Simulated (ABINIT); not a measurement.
TcB:

```
CELL_PARAMETERS angstrom
2.87543 0.00000 0.00000
-1.43772 2.49020 0.00000
0.00000 0.00000 5.94586
ATOMIC_POSITIONS crystal
Tc 0.00000 0.00000 0.50000
Tc 0.00000 0.00000 0.00000
B 0.33333 0.66667 0.25000
B 0.66667 0.33333 0.75000
```

The cell comes from a database or a generator and needn't be the stable form of this composition.

* Program: ABINIT 10.8.3 (patched build)
* Task: single point
* Functional: PBE
* Potentials or basis: JTH PAW PBE v2.0
* Cutoff: 463 eV
* k mesh: 11 × 11 × 5
* Occupations: fermi-dirac, width 0.05 eV
* Spin: no spin polarisation

On this cell: pressure -2.3 GPa; largest force under 0.003 eV/Å; band gap on the k mesh none (metal or under the smearing width).

The same run follows on a disturbed copy (atoms moved at random, drawn with an rms of 0.05 Å):

```
Tc B
1.0
     2.87543    0.00000    0.00000
    -1.43772    2.49020    0.00000
     0.00000    0.00000    5.94586
Tc B
2 2
Direct
  0.98279 0.99763 0.49455
  0.99107 0.97913 0.00219
  0.31491 0.64932 0.25235
  0.68296 0.34029 0.74988
```

Question: What changes?

Answer: The energy (extrapolated to zero smearing) moves by +13.5 meV/atom; pressure -1.7 GPa; largest force 0.947 eV/Å; band gap on the k mesh none (metal or under the smearing width).

Forces on the atoms (eV/Å):
```
Tc   0.420 -0.288  0.799
Tc  -0.254  0.392 -0.347
B    0.160  0.214 -0.385
B   -0.326 -0.317 -0.067
```

Stress tensor (GPa, compression positive):
```
-2.86 -1.14  0.18
-1.14 -0.26 -0.03
 0.18 -0.03 -2.05
```

Time and hardware: of two timed runs behind this (PBE single point; inputs of 4 atoms), the shorter needed 35 s of wall time and the longer 3.9 min, on one thread of Arm Neoverse V2. Launch command: `abinit run.abi > log 2>&1`. The hosts were shared with other jobs, which can slow a run.
